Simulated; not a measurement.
**Si₃Ge₃H₁₄: a spread of methods and bases**

Aim: run Si₃Ge₃H₁₄ under a spread of inputs, and see what each costs and gives.

Computed with an electronic-structure code, Gaussian basis. Level: the settings change from run to run.

**1. The geometry**

The geometry comes from an earlier relaxation with PBE0-D4 in a triple-zeta def2 set; it is a stationary point, not always the lowest conformer.

20 atoms, charge 0, spin multiplicity 1.

Atoms are counted from 1 here; the program's logs count them from 0.

Bond lengths: Ge1–Si2 2.381 Å, Ge1–H7 1.539 Å, Ge1–H8 1.538 Å, Ge1–H9 1.538 Å, Si2–Si3 2.336 Å, Si2–H10 1.489 Å, Si2–H11 1.489 Å, Si3–Si4 2.337 Å, Si3–H12 1.490 Å, Si3–H13 1.490 Å, Si4–Ge5 2.384 Å, Si4–H14 1.490 Å, Si4–H15 1.489 Å, Ge5–Ge6 2.425 Å, Ge5–H16 1.541 Å, Ge5–H17 1.542 Å, Ge6–H18 1.539 Å, Ge6–H19 1.537 Å and more. Angles: Si2–Ge1–H7 109.8°, Si2–Ge1–H8 111.6°, Si2–Ge1–H9 110.3°, H7–Ge1–H8 108.7°, H7–Ge1–H9 108.0°, H8–Ge1–H9 108.4°, Ge1–Si2–Si3 109.4°, Ge1–Si2–H10 109.5°, Ge1–Si2–H11 109.6°, Si3–Si2–H10 111.3°, Si3–Si2–H11 108.9°, H10–Si2–H11 108.2°, Si2–Si3–Si4 109.1°, Si2–Si3–H12 110.4°, Si2–Si3–H13 109.6°, Si4–Si3–H12 109.0°, Si4–Si3–H13 110.3°, H12–Si3–H13 108.4° and more.

**2. RPA/def2-TZVPD**

This run has atoms shaken by 0.08 Å, a point charge of 2.00 e beside it.

in.yaml

```yaml
crystal:
  periodic: [false, false, false]
  atoms:
    - {symbol: Ge, position_ang: [-0.083520, -2.703384, -0.705044]}
    - {symbol: Si, position_ang: [1.452320, -0.967502, -1.295699]}
    - {symbol: Si, position_ang: [0.426879, 0.845392, -2.244929]}
    - {symbol: Si, position_ang: [-1.181041, 1.446656, -0.795745]}
    - {symbol: Ge, position_ang: [-0.352049, 2.080586, 1.345321]}
    - {symbol: Ge, position_ang: [-0.313956, -0.066005, 2.780884]}
    - {symbol: H, position_ang: [-0.740857, -3.248782, -1.972163]}
    - {symbol: H, position_ang: [0.788034, -3.710860, 0.281736]}
    - {symbol: H, position_ang: [-1.253976, -2.069374, 0.195095]}
    - {symbol: H, position_ang: [2.522636, -1.583463, -2.180210]}
    - {symbol: H, position_ang: [2.210732, -0.446422, -0.071977]}
    - {symbol: H, position_ang: [1.347041, 1.911540, -2.493561]}
    - {symbol: H, position_ang: [-0.233377, 0.542725, -3.357628]}
    - {symbol: H, position_ang: [-1.936333, 2.895398, -1.263109]}
    - {symbol: H, position_ang: [-2.337923, 0.554977, -0.589639]}
    - {symbol: H, position_ang: [0.952661, 2.697974, 1.215537]}
    - {symbol: H, position_ang: [-1.016662, 3.231588, 2.149785]}
    - {symbol: H, position_ang: [0.336755, 0.482273, 4.267491]}
    - {symbol: H, position_ang: [-1.711782, -0.636596, 2.923107]}
    - {symbol: H, position_ang: [0.748936, -1.072163, 2.187251]}
basis:
  gaussian: {orbitals: def2-TZVPD, point_charges: [{charge: 2.00, position_ang: [5.864, 0.615, -0.753]}]}
hamiltonian: {xc: {name: HSE06}}
correlation: {method: rpa}
```

On the command line:

```console
$ dft run in.yaml --threads 4 --pin off --events-out ev --progress --plain --max-ram 66560MiB --backend cuda --devices 0, --max-vram 37GiB
```

Standard output, cut to the lines that bear on the results:

```text
Functional definition: HSE06
  name "HSE06"
  cite "Heyd, Scuseria & Ernzerhof, J. Chem. Phys. 118, 8207 (2003) doi:10.1063/1.1564060"
  cite "Krukau, Vydrov, Izmaylov & Scuseria, J. Chem. Phys. 125, 224106 (2006) doi:10.1063/1.2404663"
  cite "Heyd & Scuseria, J. Chem. Phys. 120, 7274 (2004) doi:10.1063/1.1668634"
  cite "Ernzerhof & Perdew, J. Chem. Phys. 109, 3313 (1998) doi:10.1063/1.476928"
  cite "Perdew, Burke & Ernzerhof, Phys. Rev. Lett. 77, 3865 (1996) doi:10.1103/PhysRevLett.77.3865"
  parent pbe
[...]
  # The whole range is PBE's own exchange, as in plane waves. The composition of these papers is wPBEh.
[...]
2903 factors; integrals over basis functions are off by at most 9.5e-4 eV
331 factors; integrals over basis functions are off by at most 2.8e-7 eV
[...]
mean field -193384.36782379 eV, -7106.7444368918 hartree, gradient 1.9e-6 eV, S^2 0.000000; 4 other end points of the search recorded, 0 dependent functions left out; unrestricted orbitals would lower it
unrestricted determinant -193230.05110237 eV, -7101.0734019794 hartree, S^2 1.0358
42 core orbitals not correlated: weight in the atoms' cores, before any rotation towards them, 1.000 or more for the frozen orbitals, at most 0.000 for the correlated occupied ones
reference -193226.67044614 eV, -7100.9491651542 hartree; 34, 34 occupied and 341, 341 virtual orbitals, 2903 factors
Total energy: -193277.97936435 eV, -7102.8347331202 hartree
```

It took 17 s on 1 × H100 (card shared with other runs) with 4 threads of AMD EPYC 7R13, shared host; peak host memory 2.5 GiB.

**3. wPBEh/x2c-TZVPPall**

This run has finite nuclei, high accuracy.

in.yaml

```yaml
crystal:
  periodic: [false, false, false]
  atoms:
    - {symbol: Ge, position_ang: [-0.047278, -2.628549, -0.649872]}
    - {symbol: Si, position_ang: [1.523241, -0.951570, -1.273800]}
    - {symbol: Si, position_ang: [0.392297, 0.848291, -2.242153]}
    - {symbol: Si, position_ang: [-1.253996, 1.602072, -0.764100]}
    - {symbol: Ge, position_ang: [-0.311679, 2.000351, 1.389449]}
    - {symbol: Ge, position_ang: [-0.188540, 0.002488, 2.758950]}
    - {symbol: H, position_ang: [-0.656218, -3.267156, -1.910336]}
    - {symbol: H, position_ang: [0.610502, -3.733854, 0.192724]}
    - {symbol: H, position_ang: [-1.192813, -2.009213, 0.169355]}
    - {symbol: H, position_ang: [2.521795, -1.531439, -2.214529]}
    - {symbol: H, position_ang: [2.246561, -0.471422, -0.064046]}
    - {symbol: H, position_ang: [1.338214, 1.964340, -2.525354]}
    - {symbol: H, position_ang: [-0.225032, 0.417166, -3.528289]}
    - {symbol: H, position_ang: [-1.872090, 2.856825, -1.277451]}
    - {symbol: H, position_ang: [-2.325690, 0.575541, -0.640321]}
    - {symbol: H, position_ang: [1.101489, 2.595820, 1.235478]}
    - {symbol: H, position_ang: [-1.167054, 3.036537, 2.145245]}
    - {symbol: H, position_ang: [0.275414, 0.368227, 4.179588]}
    - {symbol: H, position_ang: [-1.572947, -0.660084, 2.847521]}
    - {symbol: H, position_ang: [0.803823, -1.014371, 2.171943]}
basis:
  gaussian: {orbitals: x2c-TZVPPall, nuclear_model: gaussian}
hamiltonian: {xc: {name: wPBEh}}
accuracy: high
output: {forces: true}
```

The command is unchanged.

Standard output, cut to the lines that bear on the results:

```text
Functional definition: wPBEh
  name "wPBEh"
  cite "Heyd, Scuseria & Ernzerhof, J. Chem. Phys. 118, 8207 (2003) doi:10.1063/1.1564060"
  cite "Krukau, Vydrov, Izmaylov & Scuseria, J. Chem. Phys. 125, 224106 (2006) doi:10.1063/1.2404663"
  cite "Heyd & Scuseria, J. Chem. Phys. 120, 7274 (2004) doi:10.1063/1.1668634"
  cite "Ernzerhof & Perdew, J. Chem. Phys. 109, 3313 (1998) doi:10.1063/1.476928"
  cite "Perdew, Burke & Ernzerhof, Phys. Rev. Lett. 77, 3865 (1996) doi:10.1103/PhysRevLett.77.3865"
  parent pbe
[...]
8226 factors; integrals over basis functions are off by at most 2.3e-7 eV
192 factors; integrals over basis functions are off by at most 1.2e-9 eV
[...]
mean field -195215.34288936 eV, -7174.0315294721 hartree, gradient 2.6e-8 eV, S^2 0.000000; 0 other end points of the search recorded, 0 dependent functions left out
[...]
Atom 10 at     2.246561    -0.471422    -0.064046 Å, force    -0.003193    -0.015216    -0.017292 eV/Å
Atom 11 at     1.338214     1.964340    -2.525354 Å, force    -0.011196    -0.014255    -0.003910 eV/Å
Atom 12 at    -0.225032     0.417166    -3.528289 Å, force     0.009584     0.010169     0.012535 eV/Å
Atom 13 at    -1.872090     2.856825    -1.277451 Å, force     0.003292    -0.015290     0.011461 eV/Å
Atom 14 at    -2.325690     0.575541    -0.640321 Å, force     0.007697     0.022877     0.001115 eV/Å
Atom 15 at     1.101489     2.595820     1.235478 Å, force    -0.082163    -0.026603     0.019359 eV/Å
Atom 16 at    -1.167054     3.036537     2.145245 Å, force     0.055869    -0.054465    -0.037413 eV/Å
Atom 17 at     0.275414     0.368227     4.179588 Å, force    -0.030957    -0.029000    -0.090627 eV/Å
Atom 18 at    -1.572947    -0.660084     2.847521 Å, force     0.092393     0.041324    -0.000534 eV/Å
Atom 19 at     0.803823    -1.014371     2.171943 Å, force    -0.065978     0.066231     0.046654 eV/Å
Dipole moment:     0.016266     0.018287    -0.040776 e Å
```

It took 20 s on 1 × H100 (card shared with other runs) with 4 threads of AMD EPYC 7R13, shared host; peak host memory 2.2 GiB.

Largest force 0.108 eV/Å, dipole 0.23 D.

**4. PBEsol/aug-pcseg-2**

This run has unrestricted orbitals, density fitting with cc-pVTZ-jkfit, D3(BJ) dispersion, the search for lower states set to full.

in.yaml, as its differences from that of step 3:

```diff
@@ -24,5 +24,5 @@
 basis:
-  gaussian: {orbitals: x2c-TZVPPall, nuclear_model: gaussian}
-hamiltonian: {xc: {name: wPBEh}}
-accuracy: high
-output: {forces: true}
+  gaussian: {orbitals: aug-pcseg-2, fitting: {mean_field: cc-pVTZ-jkfit}}
+magnetization: {spin_polarized: true, initial_magnetization: 0}
+hamiltonian: {xc: {name: PBEsol}, dispersion: d3bj}
+scf: {lower_state_search: full}
```

Same command.

Standard output:

```text
Functional definition: PBEsol
  name "PBEsol"
  cite "Perdew et al., Phys. Rev. Lett. 100, 136406 (2008) doi:10.1103/PhysRevLett.100.136406"
  cite "Perdew, Burke & Ernzerhof, Phys. Rev. Lett. 77, 3865 (1996) doi:10.1103/PhysRevLett.77.3865"
  parent pbesol
  exchange = pbesol_x
  correlation = pbesol_c
1404 factors; integrals over basis functions are off by at most 8.2e-1 eV
mean field evaluation 1: about -193210.9035 eV, gradient 3.0e1 eV
mean field evaluation 2: about -193210.8930 eV, gradient 3.0e1 eV
mean field evaluation 4: about -193214.5329 eV, gradient 7.9e0 eV
mean field evaluation 8: about -193214.9236 eV, gradient 1.1e-1 eV
mean field evaluation 16: about -193214.9237 eV, gradient 5.0e-5 eV
mean field -193214.92368405 eV, -7100.5174796097 hartree, gradient 5.0e-5 eV, S^2 0.000000; 0 other end points of the search recorded, 0 dependent functions left out
reference -193214.92379315 eV, -7100.5174836190 hartree; 76, 76 occupied and 573, 573 virtual orbitals, 1404 factors
Total energy: -193215.29623441 eV, -7100.5311705829 hartree
```

Run time: 8 s. Hardware: 1 × H100 (card shared with other runs) with 4 threads of AMD EPYC 7R13, shared host; peak host memory 1.2 GiB.

⟨S²⟩ 0.000.

**5. wB97M-V/cc-pVTZ**

This run has charge +1, multiplicity 2, coordinates scaled by 1.05, density fitting with cc-pVTZ-jkfit.

in.yaml

```yaml
crystal:
  periodic: [false, false, false]
  atoms:
    - {symbol: Ge, position_ang: [-0.049642, -2.759976, -0.682365]}
    - {symbol: Si, position_ang: [1.599403, -0.999149, -1.337490]}
    - {symbol: Si, position_ang: [0.411912, 0.890706, -2.354260]}
    - {symbol: Si, position_ang: [-1.316695, 1.682176, -0.802305]}
    - {symbol: Ge, position_ang: [-0.327263, 2.100369, 1.458921]}
    - {symbol: Ge, position_ang: [-0.197967, 0.002612, 2.896897]}
    - {symbol: H, position_ang: [-0.689029, -3.430514, -2.005852]}
    - {symbol: H, position_ang: [0.641027, -3.920547, 0.202360]}
    - {symbol: H, position_ang: [-1.252454, -2.109674, 0.177822]}
    - {symbol: H, position_ang: [2.647885, -1.608011, -2.325256]}
    - {symbol: H, position_ang: [2.358889, -0.494993, -0.067248]}
    - {symbol: H, position_ang: [1.405125, 2.062558, -2.651622]}
    - {symbol: H, position_ang: [-0.236284, 0.438024, -3.704704]}
    - {symbol: H, position_ang: [-1.965694, 2.999666, -1.341324]}
    - {symbol: H, position_ang: [-2.441975, 0.604318, -0.672337]}
    - {symbol: H, position_ang: [1.156564, 2.725611, 1.297251]}
    - {symbol: H, position_ang: [-1.225407, 3.188364, 2.252507]}
    - {symbol: H, position_ang: [0.289185, 0.386638, 4.388567]}
    - {symbol: H, position_ang: [-1.651594, -0.693088, 2.989897]}
    - {symbol: H, position_ang: [0.844014, -1.065089, 2.280540]}
basis:
  gaussian: {orbitals: cc-pVTZ, fitting: {mean_field: cc-pVTZ-jkfit}}
total_charge: 1
magnetization: {spin_polarized: true, initial_magnetization: 1}
hamiltonian: {xc: {name: wB97M-V}}
```

The command is unchanged.

Standard output, cut to the lines that bear on the results:

```text
Functional definition: wB97M-V
  name "wB97M-V"
  cite "Mardirossian & Head-Gordon, J. Chem. Phys. 144, 214110 (2016) doi:10.1063/1.4952647"
  cite "Becke, J. Chem. Phys. 107, 8554 (1997) doi:10.1063/1.475007"
  cite "Vydrov & Van Voorhis, J. Chem. Phys. 133, 244103 (2010) doi:10.1063/1.3521275"
  # Of w^i u^j: cxij and so on, Table III.
[...]
  gx(w, u) = 1 - cx + cx01*u + cx10*w
  gss(w, u) = css00 + css04*u^4 + css10*w + css20*w^2 + css43*w^4*u^3
  gos(w, u) = cos00 + cos10*w + (cos20 + cos21*u)*w^2 + (cos60 + cos61*u)*w^6
[...]
      + integral(e_c_pw_mod_opposite_spin*gos(b97_w_opposite, b97_u_opposite)) + vv10(b, c)
1404 factors; integrals over basis functions are off by at most 7.4e-1 eV
1404 factors; integrals over basis functions are off by at most 7.9e-7 eV
[...]
mean field -193397.32620092 eV, -7107.2206484679 hartree, gradient 1.3e-5 eV, S^2 0.760049; 6 other end points of the search recorded, 0 dependent functions left out
reference -193397.32628790 eV, -7107.2206516642 hartree; 76, 75 occupied and 351, 352 virtual orbitals, 1404 factors
Total energy: -193397.32628790 eV, -7107.2206516642 hartree
```

It took 17 s on 1 × H100 (card shared with other runs) with 4 threads of AMD EPYC 7R13, shared host; peak host memory 1.3 GiB.

⟨S²⟩ 0.760.

**6. CAM-B3LYP/def2-SVP**

Options: multiplicity 3, atoms shaken by 0.15 Å, D4 dispersion.

in.yaml

```yaml
crystal:
  periodic: [false, false, false]
  atoms:
    - {symbol: Ge, position_ang: [-0.042051, -2.495781, -0.523231]}
    - {symbol: Si, position_ang: [1.434261, -0.913370, -1.172478]}
    - {symbol: Si, position_ang: [0.508034, 1.158289, -2.130945]}
    - {symbol: Si, position_ang: [-1.313743, 1.608700, -0.577746]}
    - {symbol: Ge, position_ang: [-0.136718, 2.013333, 1.211758]}
    - {symbol: Ge, position_ang: [-0.154279, -0.028954, 2.623869]}
    - {symbol: H, position_ang: [-0.804780, -3.367290, -1.769570]}
    - {symbol: H, position_ang: [0.481014, -3.775321, 0.459072]}
    - {symbol: H, position_ang: [-1.051712, -1.708441, 0.125005]}
    - {symbol: H, position_ang: [2.548777, -1.416310, -2.251663]}
    - {symbol: H, position_ang: [2.380078, -0.399193, -0.111515]}
    - {symbol: H, position_ang: [1.244412, 1.845343, -2.678279]}
    - {symbol: H, position_ang: [-0.411598, 0.448987, -3.532975]}
    - {symbol: H, position_ang: [-1.775589, 2.754333, -1.599163]}
    - {symbol: H, position_ang: [-2.391015, 0.545374, -0.665984]}
    - {symbol: H, position_ang: [1.129673, 2.688440, 1.080244]}
    - {symbol: H, position_ang: [-1.250488, 3.110068, 2.130923]}
    - {symbol: H, position_ang: [0.372264, 0.399058, 4.421643]}
    - {symbol: H, position_ang: [-1.472803, -0.813403, 2.786252]}
    - {symbol: H, position_ang: [0.714033, -1.013972, 2.108249]}
basis:
  gaussian: {orbitals: def2-SVP}
magnetization: {spin_polarized: true, initial_magnetization: 2}
hamiltonian: {xc: {name: CAM-B3LYP}, dispersion: d4}
output: {forces: true}
```

On the command line:

```console
$ dft run in.yaml --threads 4 --pin off --events-out ev --progress --plain --max-ram 66560MiB --backend cpu
```

Standard output:

```text
Functional definition: CAM-B3LYP
  name "CAM-B3LYP"
  cite "Yanai, Tew & Handy, Chem. Phys. Lett. 393, 51 (2004) doi:10.1016/j.cplett.2004.06.011"
  cite "Iikura, Tsuneda, Yanai & Hirao, J. Chem. Phys. 115, 3540 (2001) doi:10.1063/1.1383587"
  cite "Becke, Phys. Rev. A 38, 3098 (1988) doi:10.1103/PhysRevA.38.3098"
  cite "Lee, Yang & Parr, Phys. Rev. B 37, 785 (1988) doi:10.1103/PhysRevB.37.785"
  cite "Vosko, Wilk & Nusair, Can. J. Phys. 58, 1200 (1980) doi:10.1139/p80-159"
  parameter alpha = 0.19
  parameter beta = 0.46
  parameter omega = 0.33/bohr
  parameter ac = 0.81
  # Exact exchange under (alpha + beta erf(omega r))/r, Becke's under what is left of 1/r.
  exchange = (1 - alpha - beta)*b88_x + beta*b88_x_sr(omega) + alpha*exact_x + beta*exact_x_lr(omega)
  correlation = (1 - ac)*vwn5_c + ac*lyp_c
2176 factors; integrals over basis functions are off by at most 1.2e-3 eV
778 factors; integrals over basis functions are off by at most 1.2e-5 eV
mean field evaluation 1: about -193384.5178 eV, gradient 1.9e1 eV
mean field evaluation 2: about -193385.2176 eV, gradient 1.6e1 eV
mean field evaluation 4: about -193386.1704 eV, gradient 1.1e0 eV
mean field evaluation 8: about -193386.2737 eV, gradient 3.8e-1 eV
mean field evaluation 16: about -193386.2980 eV, gradient 5.0e-2 eV
mean field evaluation 32: about -193386.2989 eV, gradient 3.1e-4 eV
mean field -193386.29894216 eV, -7106.8154041830 hartree, gradient 1.9e-6 eV, S^2 2.012587; 6 other end points of the search recorded, 0 dependent functions left out
the calculation of the forces begins
reference -193386.29914997 eV, -7106.8154118198 hartree; 77, 75 occupied and 143, 145 virtual orbitals, 2176 factors
Total energy: -193387.02178761 eV, -7106.8419682633 hartree
Atom 0 at    -0.042051    -2.495781    -0.523231 Å, force    -0.224285    -4.578340    -0.863815 eV/Å
Atom 1 at     1.434261    -0.913370    -1.172478 Å, force     2.873368     1.402084    -1.341092 eV/Å
Atom 2 at     0.508034     1.158289    -2.130945 Å, force    -8.351245    -9.513334     3.530798 eV/Å
Atom 3 at    -1.313743     1.608700    -0.577746 Å, force    -2.496913    -0.210833    -2.148843 eV/Å
Atom 4 at    -0.136718     2.013333     1.211758 Å, force    -2.500560    -0.048592     3.662578 eV/Å
Atom 5 at    -0.154279    -0.028954     2.623869 Å, force    -0.900294     2.572072     3.717984 eV/Å
Atom 6 at    -0.804780    -3.367290    -1.769570 Å, force     0.974593     1.217691     1.239225 eV/Å
Atom 7 at     0.481014    -3.775321     0.459072 Å, force    -0.378157     1.690440    -0.999981 eV/Å
Atom 8 at    -1.051712    -1.708441     0.125005 Å, force    -1.643779     0.841297     1.113582 eV/Å
Atom 9 at     2.548777    -1.416310    -2.251663 Å, force    -1.439513     0.560839     0.863511 eV/Å
Atom 10 at     2.380078    -0.399193    -0.111515 Å, force    -0.479902    -0.231510     0.086510 eV/Å
Atom 11 at     1.244412     1.845343    -2.678279 Å, force     8.946882     8.129093    -6.764373 eV/Å
Atom 12 at    -0.411598     0.448987    -3.532975 Å, force     0.914757     1.166144     2.055650 eV/Å
Atom 13 at    -1.775589     2.754333    -1.599163 Å, force     0.377154    -1.011551     0.218029 eV/Å
Atom 14 at    -2.391015     0.545374    -0.665984 Å, force    -0.041790     0.630379     0.591745 eV/Å
Atom 15 at     1.129673     2.688440     1.080244 Å, force     1.637443     0.763371    -0.277181 eV/Å
Atom 16 at    -1.250488     3.110068     2.130923 Å, force     1.517309    -1.210643    -1.095460 eV/Å
Atom 17 at     0.372264     0.399058     4.421643 Å, force    -0.663798    -0.665545    -2.507363 eV/Å
Atom 18 at    -1.472803    -0.813403     2.786252 Å, force    -0.180585     0.361557    -0.102396 eV/Å
Atom 19 at     0.714033    -1.013972     2.108249 Å, force     2.059317    -1.864618    -0.979108 eV/Å
Dipole moment:     0.192414     0.071403    -0.304023 e Å
```

Run time: 59 s. Hardware: 4 threads of AMD EPYC 7R13, shared host; peak memory 2.2 GiB.

Largest force 13.852 eV/Å, dipole 1.76 D, ⟨S²⟩ 2.013.

**7. B3LYP5/def2-mTZVPP**

Set apart from the defaults: the search for lower states set to light.

in.yaml

```yaml
crystal:
  periodic: [false, false, false]
  atoms:
    - {symbol: Ge, position_ang: [-0.047278, -2.628549, -0.649872]}
    - {symbol: Si, position_ang: [1.523241, -0.951570, -1.273800]}
    - {symbol: Si, position_ang: [0.392297, 0.848291, -2.242153]}
    - {symbol: Si, position_ang: [-1.253996, 1.602072, -0.764100]}
    - {symbol: Ge, position_ang: [-0.311679, 2.000351, 1.389449]}
    - {symbol: Ge, position_ang: [-0.188540, 0.002488, 2.758950]}
    - {symbol: H, position_ang: [-0.656218, -3.267156, -1.910336]}
    - {symbol: H, position_ang: [0.610502, -3.733854, 0.192724]}
    - {symbol: H, position_ang: [-1.192813, -2.009213, 0.169355]}
    - {symbol: H, position_ang: [2.521795, -1.531439, -2.214529]}
    - {symbol: H, position_ang: [2.246561, -0.471422, -0.064046]}
    - {symbol: H, position_ang: [1.338214, 1.964340, -2.525354]}
    - {symbol: H, position_ang: [-0.225032, 0.417166, -3.528289]}
    - {symbol: H, position_ang: [-1.872090, 2.856825, -1.277451]}
    - {symbol: H, position_ang: [-2.325690, 0.575541, -0.640321]}
    - {symbol: H, position_ang: [1.101489, 2.595820, 1.235478]}
    - {symbol: H, position_ang: [-1.167054, 3.036537, 2.145245]}
    - {symbol: H, position_ang: [0.275414, 0.368227, 4.179588]}
    - {symbol: H, position_ang: [-1.572947, -0.660084, 2.847521]}
    - {symbol: H, position_ang: [0.803823, -1.014371, 2.171943]}
basis:
  gaussian: {orbitals: def2-mTZVPP}
hamiltonian: {xc: {name: B3LYP5}}
scf: {lower_state_search: light}
output: {forces: true}
```

Same command.

Standard output, cut to the lines that bear on the results:

```text
Functional definition: B3LYP5
  name "B3LYP5"
  cite "Stephens, Devlin, Chabalowski & Frisch, J. Phys. Chem. 98, 11623 (1994) doi:10.1021/j100096a001"
  cite "Becke, Phys. Rev. A 38, 3098 (1988) doi:10.1103/PhysRevA.38.3098"
  cite "Lee, Yang & Parr, Phys. Rev. B 37, 785 (1988) doi:10.1103/PhysRevB.37.785"
  cite "Vosko, Wilk & Nusair, Can. J. Phys. 58, 1200 (1980) doi:10.1139/p80-159"
[...]
2472 factors; integrals over basis functions are off by at most 1.2e-3 eV
[...]
mean field -193405.90984207 eV, -7107.5360914619 hartree, gradient 4.4e-5 eV, S^2 0.000000; 0 other end points of the search recorded, 0 dependent functions left out
[...]
reference -193405.91024415 eV, -7107.5361062382 hartree; 76, 76 occupied and 183, 183 virtual orbitals, 2472 factors
Total energy: -193405.91024415 eV, -7107.5361062382 hartree
[...]
Atom 10 at     2.246561    -0.471422    -0.064046 Å, force    -0.014890    -0.044010    -0.082556 eV/Å
Atom 11 at     1.338214     1.964340    -2.525354 Å, force    -0.048244    -0.053466    -0.012252 eV/Å
Atom 12 at    -0.225032     0.417166    -3.528289 Å, force     0.041955     0.036233     0.047366 eV/Å
Atom 13 at    -1.872090     2.856825    -1.277451 Å, force     0.010254    -0.061745     0.023156 eV/Å
Atom 14 at    -2.325690     0.575541    -0.640321 Å, force     0.037150     0.077655    -0.014774 eV/Å
Atom 15 at     1.101489     2.595820     1.235478 Å, force    -0.006059     0.023089     0.015004 eV/Å
Atom 16 at    -1.167054     3.036537     2.145245 Å, force     0.012870     0.018265     0.007335 eV/Å
Atom 17 at     0.275414     0.368227     4.179588 Å, force    -0.002537    -0.017791     0.009119 eV/Å
Atom 18 at    -1.572947    -0.660084     2.847521 Å, force     0.014054    -0.009738     0.019294 eV/Å
Atom 19 at     0.803823    -1.014371     2.171943 Å, force    -0.011656     0.004951     0.034776 eV/Å
Dipole moment:     0.015714     0.013348    -0.031313 e Å
```

It took 12 s on 4 threads of AMD EPYC 7R13, shared host; peak memory 1.2 GiB.

Largest force 0.290 eV/Å, dipole 0.18 D.

[end of part 1 of 2]
